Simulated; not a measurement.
# Cl: one candidate structure, part 4 of 4

Where does Cl go from the start given, omega type (P6/mmm, No. 191)?

DFT PBEsol, scalar-relativistic, plane waves, PAW. Earlier steps stand in the parts before.

### 5 Second relaxation, mesh chosen anew (candidate A)

input.yaml reads:

```yaml
crystal:
  lattice:
    - [6.4377650118, 0.0, 0.0]
    - [-3.2188825059, 5.5752680438, 0.0]
    - [0.0, 0.0, 2.2507018938]
  atoms:
    - { symbol: Cl, position: [0.0, 0.0, 0.0] }
    - { symbol: Cl, position: [0.3333333333, 0.6666666667, 0.5] }
    - { symbol: Cl, position: [0.6666666667, 0.3333333333, 0.5] }
basis:
  ecutwfc: 420
kpoints:
  mp_grid: { grid: [9, 9, 20] }
hamiltonian:
  xc: pbesol
scf:
  occupations: { method: gaussian, width: 0.1 }
output:
  forces: true
  stress: true
  eigenvalues: true
relax:
  adjacent_minimum: "off"
  f_tol: 0.01
  max_steps: 80
  cell: { stress_tol: 0.05 }
```

The program printed:

```text
Warning: RAYON_NUM_THREADS=1 ignored (pool sized by the plan → 1); use --threads N
Engine: dft, x86_64-unknown-linux-gnu
Pseudopotentials: kind: paw
Pseudopotential: Cl, paw, valence charge 7, recommended cutoff 420 eV (normal), Cl.paw
Functional definition: PBEsol
  exchange = pbesol_x
  correlation = pbesol_c
Crystal: 3 atoms, lattice volume = 80.783 Å³
Basis set: ecut = 420 eV, 1591 PW (Γ), exchange–correlation on 90×90×32 points (8 copies of the dense FFT grid, shifted against one another)
Bands: 15, of which v1, the nominal top of the filled ones, is band 11 counted from 1 (10 counted from 0)
Symmetry: 24 space group operations
Space group: P6/mmm (ITA 191), of the structure as read, at distance tolerance 4.3e-5 Å
k-points: 132 of 1620
Non-local potential: Cl, projectors of the file, l = 0: 2, l = 1: 2, l = 2: 2
PAW form: soft (Blöchl's): semilocal exchange-correlation on the pseudo side does not see the compensation charge
PAW frozen core: Cl, regenerated for the run's functional, and the local potential with it (the file was generated under x = pbe(κ = 0.804, μ = 0.2195149727645171), c = pbe(β = 0.06672455060314922))
PAW one-centre angular grid: Cl, 110 points (default); XC on 64 Gauss nodes
Initial density: superposition of atomic densities (neutral atoms: chi_scale 0, normalization atom), corrected by the library's trained network
Initial wavefunctions: pseudopotential atomic-orbital guess
Functional: x = pbesol(κ = 0.804, μ = 0.12345679012345678), c = pbesol(β = 0.046)
SCF iter   1: F=—  HF=-3181.879965 eV  |F-HF|=—  |Δ(HF+E_count)|=         —  Δρ=6.19e-3  dr2=8.64e-2  ethr=1.77e-3  ⟨swp⟩=5.8  Hψ=11738  notcnv=0
preconditioner: auto → LDOS  [metal: Δε(μ)=0.005 eV  Ē_g=12.612 eV  σ=0.100 eV  W_gap=0.03  n_scr=12 (ndim 8)  ℏωp=18.9 eV  f_vac=0.036  D(μ)=3.30/eV (n_scr^D=18)  β→1.0]
SCF iter   2: F=—  HF=-3181.875279 eV  |F-HF|=—  |Δ(HF+E_count)|=   4.69e-3  Δρ=4.18e-3  dr2=2.83e-2  ethr=4.11e-4  ⟨swp⟩=2.0  Hψ=3331  notcnv=0  defer=78
SCF iter   3: F=—  HF=-3181.873700 eV  |F-HF|=—  |Δ(HF+E_count)|=   1.58e-3  Δρ=8.17e-4  dr2=1.06e-3  ethr=1.35e-4  ⟨swp⟩=1.0  Hψ=1902  notcnv=0  defer=78
SCF iter   4: F=—  HF=-3181.873610 eV  |F-HF|=—  |Δ(HF+E_count)|=   9.01e-5  Δρ=3.13e-4  dr2=1.31e-4  ethr=5.06e-6  ⟨swp⟩=2.4  Hψ=3189  notcnv=0  defer=78
SCF iter   5: F=—  HF=-3181.873612 eV  |F-HF|=—  |Δ(HF+E_count)|=   1.87e-6  Δρ=1.43e-4  dr2=3.02e-5  ethr=6.22e-7  ⟨swp⟩=1.0  Hψ=1902  notcnv=0  defer=78
SCF iter   6: F=—  HF=-3181.873610 eV  |F-HF|=—  |Δ(HF+E_count)|=   1.48e-6  Δρ=2.03e-5  dr2=5.14e-7  ethr=1.44e-7  ⟨swp⟩=1.0  Hψ=1902  notcnv=0  defer=78
SCF iter   7: F=-3181.873610 eV  HF=-3181.873610 eV  |F-HF|=2.80e-8  |Δ(HF+E_count)|=   8.69e-8  Δρ=4.31e-6  dr2=3.26e-8  ethr=4.76e-10  ⟨swp⟩=5.9  Hψ=8748  notcnv=0
SCF 1 converged in 7 iterations: F = -3181.873610 eV  dr2 = 3.26e-8
relax step   1: F+E_penalty+E_count = -3181.87361047 eV  Δ(F+E_penalty+E_count) = +0.000e0 eV  max|allowed force component| = 3.012e-19 eV/Å  Δτ_max = 0.0000 Å  P = +0.147 GPa  Ω = 80.783 Å³  (7 SCF iters, dr2 threshold 1.00e-7 eV, accepted)
Crystal: 3 atoms, lattice volume = 80.694 Å³
Initial density: handed on by an earlier stage of this run
Initial wavefunctions: those handed on with the density
iter 1 solved again at ethr=2.77e-7 eV; its pass at ethr=3.10e-3 eV (dr2=5.81e-5 eV) is discarded
SCF iter   1: F=—  HF=-3181.873872 eV  |F-HF|=—  |Δ(HF+E_count)|=         —  Δρ=2.05e-4  dr2=2.43e-5  ethr=2.77e-7  ⟨swp⟩=2.3  Hψ=12189  notcnv=0
preconditioner: auto → LDOS  [metal: Δε(μ)=0.010 eV  Ē_g=12.609 eV  σ=0.100 eV  W_gap=0.05  n_scr=12 (ndim 8)  ℏωp=18.9 eV  f_vac=0.012  D(μ)=4.77/eV (n_scr^D=44)  β→1.0]
SCF iter   2: F=—  HF=-3181.873864 eV  |F-HF|=—  |Δ(HF+E_count)|=   8.68e-6  Δρ=1.03e-4  dr2=3.50e-6  ethr=1.16e-7  ⟨swp⟩=2.0  Hψ=3357  notcnv=0
SCF iter   3: F=-3181.873864 eV  HF=-3181.873864 eV  |F-HF|=4.04e-9  |Δ(HF+E_count)|=   6.14e-9  Δρ=2.19e-5  dr2=2.51e-7  ethr=1.43e-9  ⟨swp⟩=3.5  Hψ=7869  notcnv=0
SCF 2 converged in 3 iterations: F = -3181.873864 eV  dr2 = 2.51e-7
relax step   2: F+E_penalty+E_count = -3181.87386354 eV  Δ(F+E_penalty+E_count) = -2.531e-4 eV  max|allowed force component| = 6.505e-19 eV/Å  Δτ_max = 0.0000 Å  P = +0.069 GPa  Ω = 80.694 Å³  energy of the carried Pulay correction = +1.688e-6 eV  (3 SCF iters, dr2 threshold 3.00e-7 eV, accepted)
Crystal: 3 atoms, lattice volume = 80.322 Å³
iter 1 solved again at ethr=9.96e-7 eV; its pass at ethr=3.10e-3 eV (dr2=2.09e-4 eV) is discarded
SCF iter   1: F=—  HF=-3181.874096 eV  |F-HF|=—  |Δ(HF+E_count)|=         —  Δρ=3.97e-4  dr2=1.02e-4  ethr=9.96e-7  ⟨swp⟩=2.6  Hψ=12492  notcnv=0
preconditioner: auto → Kerker (q_TF=auto, 2.182 Å⁻¹)  [metal: Δε(μ)=0.008 eV  Ē_g=12.613 eV  σ=0.100 eV  W_gap=0.05  n_scr=12 (ndim 8)  ℏωp=19.0 eV  f_vac=0.009  D(μ)=4.79/eV (n_scr^D=44)]
SCF iter   2: F=—  HF=-3181.874069 eV  |F-HF|=—  |Δ(HF+E_count)|=   2.70e-5  Δρ=1.75e-4  dr2=2.08e-5  ethr=4.86e-7  ⟨swp⟩=1.5  Hψ=2425  notcnv=0
SCF iter   3: F=—  HF=-3181.874062 eV  |F-HF|=—  |Δ(HF+E_count)|=   6.86e-6  Δρ=2.80e-5  dr2=9.17e-7  ethr=9.92e-8  ⟨swp⟩=2.7  Hψ=3499  notcnv=0
iter 4 did not close the SCF: its close was put off for the readings that it lacked (scf_convergence_deferred on its scf_iter line)
SCF iter   4: F=-3181.874062 eV  HF=-3181.874062 eV  |F-HF|=4.00e-8  |Δ(HF+E_count)|=   1.02e-7  Δρ=1.02e-5  dr2=1.17e-7  ethr=4.37e-9  ⟨swp⟩=2.4  Hψ=3252  notcnv=0
iter 5 did not close the SCF: its close was put off for the readings that it lacked (scf_convergence_deferred on its scf_iter line)
SCF iter   5: F=-3181.874062 eV  HF=-3181.874062 eV  |F-HF|=1.32e-8  |Δ(HF+E_count)|=   8.12e-8  Δρ=2.57e-6  dr2=7.46e-9  ethr=5.57e-10  ⟨swp⟩=2.3  Hψ=2696  notcnv=0
SCF iter   6: F=-3181.874062 eV  HF=-3181.874062 eV  |F-HF|=4.78e-10  |Δ(HF+E_count)|=   1.55e-8  Δρ=4.29e-7  dr2=1.34e-10  ethr=3.55e-11  ⟨swp⟩=1.3  Hψ=5894  notcnv=0
SCF 3 converged in 6 iterations: F = -3181.874062 eV  dr2 = 1.34e-10
relax step   3: F+E_penalty+E_count = -3181.87406223 eV  Δ(F+E_penalty+E_count) = -1.987e-4 eV  max|allowed force component| = 1.446e-19 eV/Å  Δτ_max = 0.0000 Å  P = -0.037 GPa  Ω = 80.322 Å³  energy of the carried Pulay correction = +8.351e-6 eV  (6 SCF iters, dr2 threshold 2.05e-7 eV, accepted)
Crystal: 3 atoms, lattice volume = 80.116 Å³
iter 1 solved again at ethr=1.76e-7 eV; its pass at ethr=3.10e-3 eV (dr2=3.70e-5 eV) is discarded
SCF iter   1: F=—  HF=-3181.874095 eV  |F-HF|=—  |Δ(HF+E_count)|=         —  Δρ=1.46e-4  dr2=3.79e-5  ethr=1.76e-7  ⟨swp⟩=2.6  Hψ=12213  notcnv=0
preconditioner: auto → Kerker (q_TF=auto, 2.183 Å⁻¹)  [metal: Δε(μ)=0.008 eV  Ē_g=12.617 eV  σ=0.100 eV  W_gap=0.05  n_scr=12 (ndim 8)  ℏωp=19.0 eV  f_vac=0.008  D(μ)=4.77/eV (n_scr^D=44)]
SCF iter   2: F=—  HF=-3181.874091 eV  |F-HF|=—  |Δ(HF+E_count)|=   3.85e-6  Δρ=5.23e-5  dr2=4.55e-6  ethr=1.76e-7  ⟨swp⟩=1.0  Hψ=1980  notcnv=0
SCF iter   3: F=—  HF=-3181.874092 eV  |F-HF|=—  |Δ(HF+E_count)|=   6.85e-7  Δρ=1.60e-5  dr2=3.09e-7  ethr=2.16e-8  ⟨swp⟩=1.1  Hψ=2035  notcnv=0
SCF iter   4: F=—  HF=-3181.874092 eV  |F-HF|=—  |Δ(HF+E_count)|=   4.93e-8  Δρ=7.06e-6  dr2=3.38e-8  ethr=1.47e-9  ⟨swp⟩=2.1  Hψ=3141  notcnv=0
iter 5 did not close the SCF: its close was put off for the readings that it lacked (scf_convergence_deferred on its scf_iter line)
SCF iter   5: F=-3181.874092 eV  HF=-3181.874092 eV  |F-HF|=2.30e-9  |Δ(HF+E_count)|=   2.90e-9  Δρ=2.76e-6  dr2=4.64e-9  ethr=1.61e-10  ⟨swp⟩=1.6  Hψ=2283  notcnv=0
SCF iter   6: F=-3181.874092 eV  HF=-3181.874092 eV  |F-HF|=1.10e-10  |Δ(HF+E_count)|=   3.90e-9  Δρ=3.44e-7  dr2=1.21e-10  ethr=2.21e-11  ⟨swp⟩=2.2  Hψ=6809  notcnv=0
SCF 4 converged in 6 iterations: F = -3181.874092 eV  dr2 = 1.21e-10
relax step   4: F+E_penalty+E_count = -3181.87409169 eV  Δ(F+E_penalty+E_count) = -2.946e-5 eV  max|allowed force component| = 5.782e-19 eV/Å  Δτ_max = 0.0000 Å  P = -0.034 GPa  Ω = 80.116 Å³  energy of the carried Pulay correction = +1.191e-5 eV  (6 SCF iters, dr2 threshold 8.44e-9 eV, accepted)
Crystal: 3 atoms, lattice volume = 79.908 Å³
iter 1 solved again at ethr=2.23e-7 eV; its pass at ethr=3.10e-3 eV (dr2=4.69e-5 eV) is discarded
SCF iter   1: F=—  HF=-3181.874120 eV  |F-HF|=—  |Δ(HF+E_count)|=         —  Δρ=1.57e-4  dr2=5.20e-5  ethr=2.23e-7  ⟨swp⟩=2.4  Hψ=12058  notcnv=0
preconditioner: auto → Kerker (q_TF=auto, 2.184 Å⁻¹)  [metal: Δε(μ)=0.009 eV  Ē_g=12.621 eV  σ=0.100 eV  W_gap=0.05  n_scr=12 (ndim 8)  ℏωp=19.0 eV  f_vac=0.008  D(μ)=4.75/eV (n_scr^D=44)]
SCF iter   2: F=—  HF=-3181.874116 eV  |F-HF|=—  |Δ(HF+E_count)|=   4.24e-6  Δρ=5.18e-5  dr2=6.33e-6  ethr=2.23e-7  ⟨swp⟩=1.0  Hψ=1980  notcnv=0
SCF iter   3: F=—  HF=-3181.874114 eV  |F-HF|=—  |Δ(HF+E_count)|=   2.32e-6  Δρ=1.61e-5  dr2=3.14e-7  ethr=3.01e-8  ⟨swp⟩=1.0  Hψ=1980  notcnv=0
SCF iter   4: F=—  HF=-3181.874114 eV  |F-HF|=—  |Δ(HF+E_count)|=   2.19e-8  Δρ=6.49e-6  dr2=2.17e-8  ethr=1.50e-9  ⟨swp⟩=2.4  Hψ=3384  notcnv=0
iter 5 did not close the SCF: its close was put off for the readings that it lacked (scf_convergence_deferred on its scf_iter line)
SCF iter   5: F=-3181.874114 eV  HF=-3181.874114 eV  |F-HF|=1.50e-9  |Δ(HF+E_count)|=  1.37e-10  Δρ=2.92e-6  dr2=4.61e-9  ethr=1.03e-10  ⟨swp⟩=2.0  Hψ=2892  notcnv=0
SCF iter   6: F=-3181.874114 eV  HF=-3181.874114 eV  |F-HF|=8.46e-11  |Δ(HF+E_count)|=   2.65e-9  Δρ=7.45e-7  dr2=3.82e-10  ethr=2.20e-11  ⟨swp⟩=2.1  Hψ=6899  notcnv=0
SCF 5 converged in 6 iterations: F = -3181.874114 eV  dr2 = 3.82e-10
relax step   5: F+E_penalty+E_count = -3181.87411375 eV  Δ(F+E_penalty+E_count) = -2.206e-5 eV  max|allowed force component| = 8.674e-19 eV/Å  Δτ_max = 0.0000 Å  P = -0.010 GPa  Ω = 79.908 Å³  energy of the carried Pulay correction = +1.546e-5 eV  (6 SCF iters, dr2 threshold 1.17e-8 eV, accepted)
Initial wavefunctions: pseudopotential atomic-orbital guess (no wavefunctions were taken with the density)
iter 1 solved again at ethr=1.64e-7 eV; its pass at ethr=3.10e-3 eV (dr2=3.44e-5 eV) is discarded
SCF iter   1: F=—  HF=-3181.874100 eV  |F-HF|=—  |Δ(HF+E_count)|=         —  Δρ=4.25e-6  dr2=1.81e-9  ethr=1.64e-7  ⟨swp⟩=3.1  Hψ=17186  notcnv=0
eigensolver tolerance schedule: the retry pair's looser diagonalisation over-reported the residual by 18960.59 of it (diagonalisation noise at an unbounded share of the residual, at the tolerance the schedule requests for it); recorded, not acted on — ethr = c·dr2/N_el stays at c = 1.0e-1
preconditioner: auto → Kerker (q_TF=auto, 2.184 Å⁻¹)  [metal: Δε(μ)=0.009 eV  Ē_g=12.621 eV  σ=0.100 eV  W_gap=0.05  n_scr=12 (ndim 8)  ℏωp=19.0 eV  f_vac=0.008  D(μ)=4.78/eV (n_scr^D=44)]
SCF iter   2: F=—  HF=-3181.874102 eV  |F-HF|=—  |Δ(HF+E_count)|=   1.42e-6  Δρ=2.24e-6  dr2=6.39e-10  ethr=8.64e-12  ⟨swp⟩=2.9  Hψ=4107  notcnv=0
SCF iter   3: F=—  HF=-3181.874102 eV  |F-HF|=—  |Δ(HF+E_count)|=   2.00e-9  Δρ=8.82e-7  dr2=9.61e-11  ethr=3.04e-12  ⟨swp⟩=2.3  Hψ=3273  notcnv=0
iter 4 did not close the SCF: its close was put off for the readings that it lacked (scf_convergence_deferred on its scf_iter line)
SCF iter   4: F=-3181.874102 eV  HF=-3181.874102 eV  |F-HF|=5.00e-12  |Δ(HF+E_count)|=  4.13e-10  Δρ=9.13e-8  dr2=5.90e-12  ethr=1.00e-12  ⟨swp⟩=2.4  Hψ=3386  notcnv=0
iter 5 did not close the SCF: its close was put off for the readings that it lacked (scf_convergence_deferred on its scf_iter line)
SCF iter   5: F=-3181.874102 eV  HF=-3181.874102 eV  |F-HF|=0.00e0  |Δ(HF+E_count)|=  4.09e-12  Δρ=2.52e-8  dr2=7.07e-13  ethr=1.00e-12  ⟨swp⟩=1.0  Hψ=1980  notcnv=0
iter 6 did not close the SCF: its close was put off for the readings that it lacked (scf_convergence_deferred on its scf_iter line)
SCF iter   6: F=-3181.874102 eV  HF=-3181.874102 eV  |F-HF|=1.36e-12  |Δ(HF+E_count)|=  2.27e-12  Δρ=5.88e-9  dr2=4.25e-14  ethr=1.00e-12  ⟨swp⟩=1.0  Hψ=1980  notcnv=0
iter 7 did not close the SCF: its close was put off for the readings that it lacked (scf_convergence_deferred on its scf_iter line)
SCF iter   7: F=-3181.874102 eV  HF=-3181.874102 eV  |F-HF|=4.55e-13  |Δ(HF+E_count)|=  9.09e-13  Δρ=2.19e-9  dr2=2.50e-15  ethr=1.00e-12  ⟨swp⟩=1.0  Hψ=1980  notcnv=0
SCF iter   8: F=-3181.874102 eV  HF=-3181.874102 eV  |F-HF|=0.00e0  |Δ(HF+E_count)|=  4.55e-13  Δρ=9.26e-10  dr2=5.34e-16  ethr=1.00e-12  ⟨swp⟩=2.0  Hψ=5850  notcnv=0
SCF 6 converged in 8 iterations: F = -3181.874102 eV  dr2 = 5.34e-16
relax step   6: F+E_penalty+E_count = -3181.87410166 eV  Δ(F+E_penalty+E_count) = +1.209e-5 eV  max|allowed force component| = 8.674e-19 eV/Å  Δτ_max = 0.0000 Å  P = -0.010 GPa  Ω = 79.908 Å³  stress off target by 1.50e-2 GPa  SCF on the basis re-selected at this cell (its energy is not comparable with the rows above)  (8 SCF iters)
basis re-selected at this cell: Δ(F+E_penalty+E_count) = +1.209e-5 eV, ΔP = -0.001 GPa vs the last step (what re-selecting the basis moved, of the pressure what is left beyond the Pulay correction that the steps carried, after the strain that the cell walked since its last selection, with what the two solves' SCF thresholds leave and, on support functions, any second-order correction that the steps lacked; it is no measure of the basis error at this ecutwfc). This SCF's stress stands 1.50e-2 GPa from its target on what of the cell is left free (relax.cell.stress_tol is 5.00e-2 GPa) and its largest allowed force component is 8.67e-19 eV/Å (relax.f_tol is 1.00e-2 eV/Å): within both
SCF converged after 8 iterations
Free energy (F): -3181.874102 eV
Harris-Foulkes:  -3181.874102 eV  (|F-HF|=0.00e0)
Internal energy: -3181.850179 eV  (E = F + TS)
E sigma→0 (E₀):  -3181.862140 eV
Entropy (-TS):   -0.023922 eV (-7.974 meV/atom)
Fermi energy:    1.220280 eV
--- Per-component energies (eV) ---
  E_band       = -98.950515
  E_kinetic    = 477.224781
  E_local      = -795.330060  (includes V_loc(G=0)·N_el)
  E_nonlocal   = 87.424563
  E_hartree    = 240.904444
  E_xc         = -314.702340
  E_vxc        = -359.756762  (∫ρ·V_xc dr)
  E_paw        = -1923.881085  (= ΣΔE_a)
  E_vpaw       = 9.677786  (= ΣTr[D̂ρ^β])
  E_aug_tail   = 0.000290  (compensation charges beyond the density's cutoff)
  E_ewald      = -953.726069
  E_core_change = 0.235296  (= ΣΔE_core)
  E_smearing   = -0.023922  (= −TS)
  E_closure    = 0.000000  (closes the sum)
  Σ components = -3181.874102   (vs F -3181.874102, Δ=0.00e0)
--- Forces (eV/Å), atoms counted from 1 ---
  atom   1  Cl     0.00000000    -0.00000000     0.00000000
  atom   2  Cl     0.00000000     0.00000000     0.00000000
  atom   3  Cl     0.00000000    -0.00000000     0.00000000
  max |Σ_I F_I| component: 7.23e-20 eV/Å
--- Stress (GPa, compression-positive) ---
       -0.008226       0.000000       0.000000
       -0.000000      -0.008226       0.000000
        0.000000       0.000000      -0.015030
  P = ⅓ Tr σ = -0.0105 GPa (-0.105 kbar)
--- Band table (eV; the first three rows and the last of 132) ---
  k-point 0: bands = ["-15.2983", "-15.0342", "-14.9431", "-2.5103", "-2.5103", "-2.4239", "-2.4239", "-1.1690", "-1.1690", "6.1786", "6.2413", "6.3359", "6.8099", "11.0915", "11.0915"]
  k-point 1: bands = ["-15.2366", "-14.9729", "-14.8818", "-2.4556", "-2.4556", "-2.3687", "-2.3687", "-1.1201", "-1.1201", "5.6590", "5.7439", "5.8227", "6.9263", "11.1460", "11.1460"]
  k-point 2: bands = ["-15.0521", "-14.7899", "-14.6987", "-2.2931", "-2.2931", "-2.2043", "-2.2043", "-0.9752", "-0.9752", "4.4187", "4.5251", "4.6051", "7.1653", "11.3036", "11.3036"]
  k-point 131: bands = ["-10.7741", "-10.7741", "-10.6296", "-5.9225", "-5.9225", "-5.8343", "0.7008", "1.0260", "1.0260", "1.1732", "1.1732", "1.4014", "9.2500", "10.2887", "10.2887"]
--- Relaxed structure (5 steps of the walk, 5 accepted, 1 SCFs on fresh bases) ---
  F+E_penalty+E_count = -3181.87410166 eV   max|allowed force component| = 8.674e-19 eV/Å   (the final SCF, on the basis selected at the relaxed cell)
  cell:  # Å, volume = 79.9084 Å³
    - [6.394577379026652, 0.0, 0.0]
    - [-3.197288689513326, 5.537866456702393, 0.0]
    - [0.0, 0.0, 2.2565146422514686]
  atoms:
    - { symbol: Cl, position: [-4.6558035562027493e-35, -1.583274354240332e-35, 0.0] }
    - { symbol: Cl, position: [0.3333333333333333, 0.6666666666666666, 0.49999999999999994] }
    - { symbol: Cl, position: [0.6666666666666666, 0.3333333333333333, 0.49999999999999994] }
```

Run time: 36 s. Hardware: 1 thread of an x86-64 CPU, shared host; peak memory 0.52 GiB.

Step by step:

| step | E - E(step 1) (eV/cell) | largest force component (eV/Å) | pressure (GPa) | volume (Å³) |
| --- | --- | --- | --- | --- |
| 1 | 0.0000 | 0.0000 | 0.15 | 80.78 |
| 2 | -0.0003 | 0.0000 | 0.07 | 80.69 |
| 3 | -0.0005 | 0.0000 | -0.04 | 80.32 |
| 4 | -0.0005 | 0.0000 | -0.03 | 80.12 |
| 5 | -0.0005 | 0.0000 | -0.01 | 79.91 |
| 6 | -0.0005 | 0.0000 | -0.01 | 79.91 |

Step 1 is the start. Step 6 repeats the geometry before it on a plane-wave basis chosen anew for that cell, so its energy need not be comparable with the rows above.

|  | before | after | change |
| --- | --- | --- | --- |
| a (Å) | 6.438 | 6.395 | -0.7 % |
| b (Å) | 6.438 | 6.395 | -0.7 % |
| c (Å) | 2.251 | 2.257 | +0.3 % |
| volume (Å³/atom) | 26.93 | 26.64 | -1.1 % |
| shortest distance (Å) | 2.251 | 2.257 | +0.3 % |
| space group (0.01 Å) | P6/mmm | P6/mmm | same |

The run keeps the 24 symmetry operations of the start, so it could not have lowered the symmetry.

### 6 Ranking

What follows sums up all 4 parts.

Rows marked E are candidates relaxed earlier by the same steps.

| candidate | start | space group at the end | atoms | volume (Å³/atom) | energy above the lowest (meV/atom) | gap on the mesh (eV) |
| --- | --- | --- | --- | --- | --- | --- |
| E1 | structure reported for this formula (Cmce, No. 64) | Cmce | 4 | 26.69 | 0.0 | 2.02 |
| E3 | beta-tin type (I4_1/amd, No. 141) | I4_1/amd | 2 | 28.90 | 137.5 | 0.00 |
| A | omega type (P6/mmm, No. 191) | P6/mmm | 3 | 26.64 | 191.0 | 0.00 |
| E2 | grey arsenic (A7) type (R-3m, No. 166) | Pm-3m | 2 | 21.58 | 575.8 | 0.00 |

**Reading.** E1 (Cmce) is lowest, 137 meV/atom under E3. Other structures, not tried here, may lie lower. Spin polarisation is off in the runs that give these values; a magnetic solution could lie lower.

These are semilocal Kohn-Sham gaps, which aren't the measured quantity. Such gaps usually fall short of the measured ones.
